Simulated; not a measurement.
# NaH (Fm-3m): relaxations under a series of pressures in Python

How does NaH (Fm-3m) give way under pressure? A script is to give relaxations under a series of pressures; the system is NaH (Fm-3m).

Program: the Python package of the program. Level of theory: DFT PBE, plane waves, PAW. These are calculated values, not measurements.

**1. The structure**

Symmetry: Fm-3m, No. 225, cubic system. Conventional cell: a = 4.880 Å, b = 4.880 Å, c = 4.880 Å, α = 90.00°, β = 90.00°, γ = 90.00°. Na (site symmetry m-3m) has 6 H at 2.44 Å as nearest neighbours. H (site symmetry m-3m) is surrounded by 6 Na at 2.44 Å.

No structure file is read: the coordinates are typed or built in the script.

**2. Script**

The input, compress_nah.py:

```python
"""Volume and enthalpy of NaH against pressure."""

import warnings

import dft as az
import numpy as np

SETTINGS = {
    "mesh": (6, 6, 6),
}

def edges_and_angles(cell):
    cell = np.asarray(cell)
    a, b, c = np.linalg.norm(cell, axis=1)
    cosines = cell[1] @ cell[2] / (b * c), cell[0] @ cell[2] / (a * c), cell[0] @ cell[1] / (a * b)
    return (a, b, c, *np.degrees(np.arccos(cosines)))


def main() -> None:
    warnings.simplefilter("ignore", az.DeckWarning)

    nah = (
        az.Lattice.fcc(4.88)
        .space_group(225)
        .atom("Na", [0.0, 0.0, 0.0])
        .atom("H", [0.5, 0.0, 0.0])
        .primitive()
    )

    calc = nah.calculation()
    calc = calc.functional(az.Functional.PBE)
    calc = calc.pseudopotentials("paw").kpoints(mesh=SETTINGS["mesh"])
    calc = calc.occupations(az.OccupationsMethod.FIXED)

    # H = F + PV, with 1 GPa A^3 = 1/160.21766 eV
    rows = []
    for pressure in [0, 2, 4, 6, 8]:
        outcome = calc.relax(cell=True, pressure=pressure).run(threads=1)
        cell = outcome.lattice.cell_ang
        n_atoms = len(outcome.lattice.sites)
        volume = abs(np.linalg.det(cell)) / n_atoms
        enthalpy = outcome.report["free_energy_ev"] / n_atoms + pressure * volume / 160.21766
        rows.append((pressure, volume, enthalpy, *edges_and_angles(cell)))
        print(f"{pressure} GPa done: {volume:.4f} A^3/atom")

    print(" P (GPa)  V (A^3/atom)  H (eV/atom)     a       b       c")
    for row in rows:
        print("{:8.1f} {:12.4f} {:14.5f} {:7.4f} {:7.4f} {:7.4f}".format(*row[:6]))
    p, v = np.array([row[0] for row in rows], float), np.array([row[1] for row in rows])
    print("mean bulk modulus between rows (GPa):", np.round(-np.diff(p) / np.diff(np.log(v)), 1))


if __name__ == "__main__":
    main()
```

**3. The calls as engine input**

The engine receives this input (first run):

```yaml
crystal:
  lattice:
    bravais: fcc
    a: 4.88
  space_group: 225
  atoms:
    - { symbol: Na, position: [0.0, 0.0, 0.0] }
    - { symbol: H, position: [0.5, 0.0, 0.0] }
  reduce_to_primitive: true
kpoints:
  mp_grid:
    grid: [6, 6, 6]
hamiltonian:
  xc: pbe
  pseudopotentials:
    kind: paw
scf:
  occupations:
    method: fixed
relax:
  cell:
    p_target: 0.0
```

**4. Running it**

Launch:

```sh
$ python compress_nah.py
```

The log of the run:

```text
0 GPa done: 14.1030 A^3/atom
2 GPa done: 13.0904 A^3/atom
4 GPa done: 12.3449 A^3/atom
6 GPa done: 11.7525 A^3/atom
8 GPa done: 11.2525 A^3/atom
 P (GPa)  V (A^3/atom)  H (eV/atom)     a       b       c
     0.0      14.1030     -751.34031  3.4168  3.4168  3.4168
     2.0      13.0904     -751.17099  3.3330  3.3330  3.3330
     4.0      12.3449     -751.01255  3.2685  3.2685  3.2685
     6.0      11.7525     -750.86244  3.2153  3.2153  3.2153
     8.0      11.2525     -750.71902  3.1691  3.1691  3.1691
mean bulk modulus between rows (GPa): [26.8 34.1 40.7 46. ]
```

Wall time 5.6 s (1 thread of Intel Xeon Platinum 8559C (Emerald Rapids), shared host); peak memory 0.37 GiB.

**5. The runs side by side**

From the records of these 5 runs:

```tsv
run	pressure asked (GPa)	energy from run 1 (meV/atom)	final volume (Å³/atom)	pressure (GPa)	gap on the mesh (eV)	SCF cycles in all	CPU time (s)
1	0	0.00	14.10	0.00	3.81	18	0.66
2	2	5.91	13.09	1.99	3.94	18	0.71
3	4	19.56	12.34	3.96	4.05	23	0.85
4	6	37.75	11.75	5.95	4.14	28	1.1
5	8	59.43	11.25	8.00	4.22	35	1.5
```

**6. Path of the relaxation of run 1**

The steps of the relaxation:

| step | E - E(step 1) (eV/cell) | largest force component (eV/Å) | pressure (GPa) | volume (Å³) |
| --- | --- | --- | --- | --- |
| 1 | 0.0000 | 0.0000 | -0.65 | 29.05 |
| 2 | -0.0020 | 0.0000 | -0.11 | 28.34 |
| 3 | -0.0021 | 0.0000 | 0.00 | 28.21 |
| 4 | -0.0018 | 0.0000 | 0.00 | 28.21 |

Step 1 is the start. Step 4 repeats the geometry before it on a plane-wave basis chosen anew for that cell, so its energy need not be comparable with the rows above.

Lengths and angles in the start's conventional setting:

«Before» is this run's own start.

|  | before | after | change |
| --- | --- | --- | --- |
| a (Å) | 4.880 | 4.832 | -1.0 % |
| b (Å) | 4.880 | 4.832 | -1.0 % |
| c (Å) | 4.880 | 4.832 | -1.0 % |
| volume (Å³/atom) | 14.53 | 14.10 | -2.9 % |
| shortest distance (Å) | 2.440 | 2.416 | -1.0 % |
| space group (0.01 Å) | Fm-3m | Fm-3m | same |

The run keeps the 48 symmetry operations of the start, so it could not have lowered the symmetry.

**7. How the relaxation of run 5 went**

The steps of the relaxation:

```
step  energy from step 1 (eV/cell)  largest force component (eV/Å)  pressure (GPa)  volume (Å³)
   1                        0.0000                          0.0000           -0.65        29.05
   2                        0.0286                          0.0000            3.53        25.01
   3                        0.1551                          0.0000            9.80        21.78
   4                        0.1118                          0.0000            7.90        22.58
   5                        0.1139                          0.0000            8.00        22.53
   6                        0.1157                          0.0000            7.94        22.53
   7                        0.1171                          0.0000            8.00        22.51
   8                        0.1171                          0.0000            8.00        22.51
```

Step 1 is the start. Steps 6, 8 each repeat the geometry before them on a plane-wave basis chosen anew, so the energy can jump there without any move.

Lengths and angles in the start's conventional setting:

«Before» is this run's own start.

|  | before | after | change |
| --- | --- | --- | --- |
| a (Å) | 4.880 | 4.482 | -8.2 % |
| b (Å) | 4.880 | 4.482 | -8.2 % |
| c (Å) | 4.880 | 4.482 | -8.2 % |
| volume (Å³/atom) | 14.53 | 11.25 | -22.5 % |
| shortest distance (Å) | 2.440 | 2.241 | -8.2 % |
| space group (0.01 Å) | Fm-3m | Fm-3m | same |

The run keeps the 48 symmetry operations of the start, so it could not have lowered the symmetry.

Under a set pressure the enthalpy E + pV is minimised, so E itself may rise.

**8. Outcome**

```
                                   quantity           value
bulk modulus between neighbouring pressures  26.8 to 46 GPa
                              runs compared               5
                            range of energy  59.43 meV/atom
```

In words: The crystal stiffens as it is compressed. The volume falls from 14.10 Å³ an atom at 0 GPa to 11.25 at 8 GPa, by 20.2 %. Between 0 and 2 GPa, -V dP/dV is about 27 GPa, a mean over that step. In run 1, over 2 moves the cell shrank by 2.9 % in volume, and the space group stayed Fm-3m. In run 5, the volume shrank by 22.5 % over 5 moves under the 8 GPa asked, and the space group stayed Fm-3m. Caveats:
- At a fixed pressure a relaxation lowers the enthalpy F + PV, while F alone can rise.
- Symmetry holds the cell in this phase, so another phase that may be stable under pressure is not reached.
